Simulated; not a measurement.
# WS2: response to strain

Aim: deform WS2 (zz strain of +3 %) and compute stress, forces and field gradients with LAPW, PAW and all-electron datasets made for the crystal.

Method: DFT PBE, scalar-relativistic.

### 1 The starting structure

Symmetry: R3m, No. 160, trigonal system. The conventional cell has a = 3.158 Å, b = 3.158 Å, c = 18.490 Å, α = 90.00°, β = 90.00°, γ = 120.00°. Around W (site symmetry 3m) lie 6 S at 2.39 to 2.42 Å. Around S (site symmetry 3m) lie 3 W at 2.39 Å. S (site symmetry 3m) has 3 W at 2.42 Å as nearest neighbours.

Structure file:

```xyz
3
Lattice="1.5790 0.9116 6.1633 -1.5790 0.9116 6.1633 0.0000 -1.8233 6.1633" Properties=species:S:1:pos:R:3 pbc="T T T"
W     0.0000    0.0000    0.0000
S     0.0000    0.0000   13.8730
S     0.0000    0.0000   10.7427
```

Atoms are numbered in the order of the input: W1, S2, S3.

### 2 The deformed structure

Space group R3m before, R3m after.

### 3 All-electron LAPW

File input.yaml:

```yaml
crystal:
  lattice:
    - [1.5790003843, 0.9116362969, 6.3482299]
    - [-1.5790003843, 0.9116362969, 6.3482299]
    - [0.0, -1.8232725938, 6.3482299]
  atoms:
    - { symbol: W, position: [0.0, 0.0, 0.0] }
    - { symbol: S, position: [0.7503, 0.7503, 0.7503] }
    - { symbol: S, position: [0.581, 0.581, 0.581] }
kpoints:
  mp_grid: { grid: [13, 13, 13] }
  band_path:
    path:
      - [0.0, 0.0, 0.0]
      - [0.5, 0.5, 0.5]
      - [0.8195851073, 0.1804148927, 0.5]
      - [0.5, -0.1804148927, 0.1804148927]
      - [0.5, 0.0, 0.0]
      - [0.0, 0.0, 0.0]
      - [0.3402074464, -0.3402074464, 0.0]
      - [0.6597925536, 0.0, 0.3402074464]
      - [0.5, 0.0, 0.5]
    npoints: 5
scf:
  occupations: { method: fermi_dirac, width: 0.08 }
hamiltonian:
  xc: pbe
  pseudopotentials: { kind: all_electron, lapw: { basis_error: 0.0005 } }
output:
  forces: true
  stress: true
  eigenvalues: true
```

Run with:

```console
> dft run input.yaml --threads 1 --pin off --max-ram 4096MiB --backend cpu --events-out ev --progress --plain --runs-dir out
```

Standard output, cut to the lines that bear on the results:

```text
LAPW: plane waves up to 8.941 Å⁻¹, error target 5.0e-4 eV per atom; small_component_spin mean_spin; S in spheres of 1.043 Å, 14 of its electrons in bands, Dirac shells []; W in spheres of 1.378 Å, 44 of its electrons in bands, Dirac shells []
[...]
Pseudopotentials: kind: all_electron
Pseudopotential: W, LAPW, valence charge 44, Koelling and Harmon's equation, gaussian nucleus
Pseudopotential: S, LAPW, valence charge 14, Koelling and Harmon's equation, gaussian nucleus
Functional definition: PBE
[...]
Crystal: 3 atoms, lattice volume = 54.829 Å³
Basis set: ecut = 304.56567016269975 eV, 685 PW (Γ), FFT grids on a1−a3, a2−a3, a3, exchange–correlation at level 2
Bands: 44, of which v1, the nominal top of the filled ones, is band 36 counted from 1 (35 counted from 0)
Symmetry: 6 space group operations
Space group: R3m (ITA 160), of the structure as read, at distance tolerance 3.8e-5 Å
k-points: 231 of 2197 (time reversal used)
[...]
SCF iter   1: F=—  HF=-460930.379552 eV  |F-HF|=—  |Δ(HF+E_count)|=         —  Δρ=3.70e-2  dr2=8.58e-1  ethr=1.19e-3  ⟨swp⟩=2.0  Hψ=65371  notcnv=0
[...]
the basis was enlarged: its passes take 13.9 MiB over the memory plan, 1 of 1 planned eigensolver slots
[...]
SCF iter  10: F=-460929.990879 eV  HF=-460929.990879 eV  |F-HF|=1.05e-7  |Δ(HF+E_count)|=   1.71e-7  Δρ=7.21e-6  dr2=3.50e-8  ethr=3.76e-10  ⟨swp⟩=3.0  Hψ=29885  notcnv=0
[...]
NSCF: frozen V_eff on 41 k-points
SCF converged after 10 iterations
Free energy (F): -460929.990879 eV
[...]
E sigma→0 (E₀):  -460929.990871 eV
Entropy (-TS):   -0.000016 eV (-0.005 meV/atom)
Fermi energy:    14.043860 eV
[...]
--- Forces (eV/Å), atoms counted from 1 ---
  atom   1  W      0.00000000    -0.00000000    -0.56769227
  atom   2  S      0.00000000    -0.00000000    -0.37444723
  atom   3  S      0.00000000     0.00000000     0.94209636
[...]
--- Stress (GPa, compression-positive) ---
        1.250139       0.000000       0.000000
        0.000000       1.250139       0.000000
        0.000000       0.000000      -3.967049
  P = ⅓ Tr σ = -0.4889 GPa (-4.889 kbar)
--- Band table (eV; the first three rows and the last of 231) ---
[...]
```

Wall time 6 min (1 thread of Arm Neoverse V1, shared host); peak memory 1.2 GiB.

Result: pressure -0.49 GPa; gap 1.16 eV; largest force 0.942 eV/Å.

### 4 PAW on the default files

File input.yaml:

```yaml
crystal:
  lattice:
    - [1.5790003843, 0.9116362969, 6.3482299]
    - [-1.5790003843, 0.9116362969, 6.3482299]
    - [0.0, -1.8232725938, 6.3482299]
  atoms:
    - { symbol: W, position: [0.0, 0.0, 0.0] }
    - { symbol: S, position: [0.7503, 0.7503, 0.7503] }
    - { symbol: S, position: [0.581, 0.581, 0.581] }
kpoints:
  mp_grid: { grid: [13, 13, 13] }
scf:
  occupations: { method: fermi_dirac, width: 0.08 }
hamiltonian:
  xc: pbe
  pseudopotentials: { kind: paw }
output:
  forces: true
  stress: true
  eigenvalues: true
  efg: { contact_densities: true }
  write_density: true
  write_potential: true
  elf: true
  volumetric_format: npy
```

Run with:

```console
> dft run input.yaml --threads 1 --pin off --max-ram 4096MiB --backend cpu --events-out ev --progress --plain --runs-dir out
```

Standard output:

```text
basis.fft_grid_basis auto: the FFT boxes are laid along the combinations [[1, -1, 0], [0, 1, 0], [0, -1, 1]] of the cell's own vectors, 3.158, 6.605 and 3.158 Å long. The dense box has 24×45×24 points. Along the cell's own vectors, as sized, it would have 45×45×45, 3.52 times as many. Of the 6 symmetry operations that the crystal satisfies within crystal.symmetry.tolerance (time reversal apart; of a slab, those that keep its plane) the dense box along the cell's own vectors carries 6, and the one as laid loses 4 of those. basis.fft_grid_basis: typed keeps the cell's own vectors: state it where this run's energies or levels are differenced outside the engine with another run's, or held beside a run that keeps those vectors. Those combinations have planes normal to reciprocal vector 3, as the cell's own vectors have. Each planar average written beside output.write_density, output.write_potential has a row for each plane of the box: 24. The volumetric files lie along those combinations, not along the cell's own vectors: a cube or XSF file states them, and fields.json those of NumPy files.
W: output.efg is read without spin–orbit coupling, which moves field gradients at and beside such atoms by some per cent and up to a factor of two; PAW files take it under magnetization.noncollinear and magnetization.spin_orbit
Engine: dft
Pseudopotentials: kind: paw
Pseudopotential: W, paw, valence charge 14, recommended cutoff 420 eV (normal)
Pseudopotential: S, paw, valence charge 6, recommended cutoff 420 eV (normal)
[... 1 set-up line as earlier in the session ...]
  parameter kappa = 0.804
  parameter beta = 0.06672455060314922
  exchange = pbe_x(kappa = kappa, mu = beta*pi^2/3)
  correlation = pbe_c(beta = beta)
Crystal: 3 atoms, lattice volume = 54.829 Å³
Basis set: ecut = 420 eV, 1047 PW (Γ), FFT grids on a1−a2, a2, −a2+a3, exchange–correlation on 48×90×48 points (8 copies of the dense FFT grid, shifted against one another)
Bands: 17, of which v1, the nominal top of the filled ones, is band 13 counted from 1 (12 counted from 0)
[... 2 set-up lines as earlier in the session ...]
k-points: 231 of 2197 (time reversal used)
Non-local potential: W, projectors of the file, l = 0: 3, l = 1: 2, l = 2: 2, l = 3: 1
Non-local potential: S, projectors of the file, l = 0: 2, l = 1: 2, l = 2: 2
PAW form: soft (Blöchl's): semilocal exchange-correlation on the pseudo side does not see the compensation charge
PAW one-centre angular grid: W, 590 points (default); XC on 64 Gauss nodes
PAW one-centre angular grid: S, 110 points (default); XC on 64 Gauss nodes
Initial density: superposition of atomic densities (neutral atoms: chi_scale 0, normalization atom), corrected by the library's trained network
Initial wavefunctions: pseudopotential atomic-orbital guess
Functional: x = pbe(κ = 0.804, μ = 0.2195149727645171), c = pbe(β = 0.06672455060314922)
SCF iter   1: F=—  HF=-12191.365423 eV  |F-HF|=—  |Δ(HF+E_count)|=         —  Δρ=5.22e-3  dr2=9.70e-3  ethr=1.77e-3  ⟨swp⟩=5.8  Hψ=22000  notcnv=0
preconditioner: auto → none  [insulator: Δε(μ)=1.160 eV  Ē_g=8.637 eV  σ=0.080 eV  W_gap=1.00  n_scr=16 (ndim 8)  ℏωp=21.3 eV  f_vac=0.019  D(μ)=0.00/eV (n_scr^D=0)  ε∞_Penn≈7.1]
SCF iter   2: F=—  HF=-12191.371757 eV  |F-HF|=—  |Δ(HF+E_count)|=   6.33e-3  Δρ=4.23e-3  dr2=2.48e-2  ethr=3.73e-5  ⟨swp⟩=2.3  Hψ=8152  notcnv=0
SCF iter   3: F=—  HF=-12191.369230 eV  |F-HF|=—  |Δ(HF+E_count)|=   2.53e-3  Δρ=2.24e-3  dr2=3.00e-3  ethr=3.73e-5  ⟨swp⟩=2.0  Hψ=5542  notcnv=0
SCF iter   4: F=—  HF=-12191.370095 eV  |F-HF|=—  |Δ(HF+E_count)|=   8.65e-4  Δρ=6.30e-4  dr2=1.89e-4  ethr=1.16e-5  ⟨swp⟩=2.1  Hψ=5082  notcnv=0
SCF iter   5: F=—  HF=-12191.370182 eV  |F-HF|=—  |Δ(HF+E_count)|=   8.63e-5  Δρ=1.95e-4  dr2=3.68e-5  ethr=7.27e-7  ⟨swp⟩=2.0  Hψ=5655  notcnv=0
SCF iter   6: F=—  HF=-12191.370138 eV  |F-HF|=—  |Δ(HF+E_count)|=   4.40e-5  Δρ=7.21e-5  dr2=1.84e-6  ethr=1.42e-7  ⟨swp⟩=2.4  Hψ=5277  notcnv=0
SCF iter   7: F=—  HF=-12191.370140 eV  |F-HF|=—  |Δ(HF+E_count)|=   1.77e-6  Δρ=1.55e-5  dr2=1.25e-7  ethr=7.09e-9  ⟨swp⟩=2.0  Hψ=5877  notcnv=0
SCF iter   8: F=-12191.370140 eV  HF=-12191.370140 eV  |F-HF|=8.50e-9  |Δ(HF+E_count)|=   1.34e-7  Δρ=3.30e-6  dr2=3.49e-9  ethr=3.85e-10  ⟨swp⟩=10.8  Hψ=28842  notcnv=0
SCF 1 converged in 8 iterations: F = -12191.370140 eV  dr2 = 3.49e-9
SCF converged after 8 iterations
Free energy (F): -12191.370140 eV
Harris-Foulkes:  -12191.370140 eV  (|F-HF|=8.50e-9)
Internal energy: -12191.370123 eV  (E = F + TS)
E sigma→0 (E₀):  -12191.370131 eV
Entropy (-TS):   -0.000017 eV (-0.006 meV/atom)
Fermi energy:    11.532724 eV
--- Per-component energies (eV) ---
  E_band       = -197.432469
  E_kinetic    = 664.622852
  E_local      = -1815.346384  (includes V_loc(G=0)·N_el)
  E_nonlocal   = 57.269343
  E_hartree    = 722.670099
  E_xc         = -461.630787
  E_vxc        = -414.351208  (∫ρ·V_xc dr)
  E_paw        = -9762.996340  (= ΣΔE_a)
  E_vpaw       = -134.967414  (= ΣTr[D̂ρ^β])
  E_aug_tail   = -0.000062  (compensation charges beyond the density's cutoff)
  E_ewald      = -1595.958844
  E_smearing   = -0.000017  (= −TS)
  E_closure    = -0.000000  (closes the sum)
  Σ components = -12191.370140   (vs F -12191.370140, Δ=0.00e0)
--- Forces (eV/Å), atoms counted from 1 ---
  atom   1  W      0.00000000    -0.00000000    -0.56748734
  atom   2  S      0.00000000     0.00000000    -0.37986367
  atom   3  S      0.00000000     0.00000000     0.94735325
  max |Σ_I F_I| component: 2.23e-6 eV/Å
--- Stress (GPa, compression-positive) ---
        1.180778       0.000000       0.000000
        0.000000       1.180778       0.000000
       -0.000000       0.000000      -4.025499
  P = ⅓ Tr σ = -0.5546 GPa (-5.546 kbar)
--- PAW observables at the nuclei: V_zz in 10²¹ V/m², potentials from the cell's mean, atoms counted from 1 ---
  atom   1  W  V_zz =   -14.687069   η = 0.0000   by run symmetry: allowed
            electrostatic potential = -14805.369853 V   contact ρ = 8821981.338348 e/Å³
  atom   2  S  V_zz =    -4.026729   η = 0.0000   by run symmetry: allowed
            electrostatic potential = -1638.080857 V   contact ρ = 19770.782268 e/Å³
  atom   3  S  V_zz =    -3.226270   η = 0.0000   by run symmetry: allowed
            electrostatic potential = -1638.063690 V   contact ρ = 19771.299338 e/Å³
--- Band table (eV; the first three rows and the last of 231) ---
  k-point 0: bands = ["-63.3467", "-27.6292", "-27.4400", "-27.4400", "-4.1988", "-2.4334", "3.7752", "8.0076", "8.0076", "9.1989", "9.1989", "9.4460", "9.9193", "13.4493", "13.4493", "13.6649", "13.6649"]
  k-point 1: bands = ["-63.3456", "-27.6255", "-27.4608", "-27.4449", "-4.0988", "-2.3988", "3.9025", "7.7397", "8.1039", "8.6850", "9.0390", "9.6676", "9.9812", "13.2549", "13.4935", "13.4965", "13.7109"]
  k-point 2: bands = ["-63.3427", "-27.6153", "-27.5178", "-27.4582", "-3.8109", "-2.2991", "4.2571", "7.0930", "7.9545", "8.3587", "8.6703", "9.6163", "9.9710", "12.7138", "13.3535", "13.5733", "14.0730"]
  k-point 230: bands = ["-63.3456", "-27.6256", "-27.4608", "-27.4449", "-3.9063", "-2.7415", "4.7921", "7.2841", "7.7278", "8.0896", "9.0672", "9.1836", "10.8811", "13.3796", "13.4174", "13.4967", "13.7599"]
```

Run time: 34 s. Hardware: 1 thread of Arm Neoverse V1, shared host; peak memory 0.55 GiB.

This run gives: pressure -0.55 GPa; gap on the k mesh 1.16 eV (an odd mesh misses the zone boundary); largest force 0.947 eV/Å; Vzz W1 -14.69 (η = 0.00), S2 -4.03 (η = 0.00), S3 -3.23 (η = 0.00) (10²¹ V/m²).

The fields are shown in the conventional cell of this run's space group, carried over from its grid by interpolation.

Density in a lattice plane of the grid's cell (edges 3.16 and 19.04 Å, at 0.000 of the third edge), which holds W and S.

Ten even steps from '0' (0.01 e/Å³) to '9' (4.38 e/Å³):
```
210001
000100
000000
100000
021012
110001
001110
121012
210001
000000
000000
001110
001110
000100
000100
000000
000000
000100
210001
891019
```
Columns run along the first of these edges and rows up along the second, over one cell in 6 and 20 even steps from the bottom left corner. Atoms in the plane (fractional): W at (0.00, 0.00), S at (0.00, 0.75), S at (0.00, 0.58).

ELF in the same plane.

Ten even steps from ' ' (0.00) to '@' (0.94):
```
--::++**++::
..::##%%##::
    ..--..  
@@@@==  ==@@
  **##..##**
****::..::**
----::--::--
::####..####
@@@@**  **@@
--..      ..
  ..**%%**..
  ::##%%##::
==--::::::--
::::::--::::
  ::##@@##::
    ==**==  
    ......  
..::##%%##::
--::++##++::
  ##::--::##
```
Columns run along the first of these edges and rows up along the second, over one cell in 6 and 20 even steps from the bottom left corner. Atoms in the plane (fractional): W at (0.00, 0.00), S at (0.00, 0.75), S at (0.00, 0.58).

Both are smooth fields of the valence electrons: close to the nuclei they are not physical.

The highest ELF values outside the cores: 0.95 beside S, off the lines to its neighbours, 0.8 Å from S; 0.87 on the S–W line, 0.8 Å from S; 0.87 in the shell around S, 0.8 Å from S.

(Part 1 of 2 ends here.)
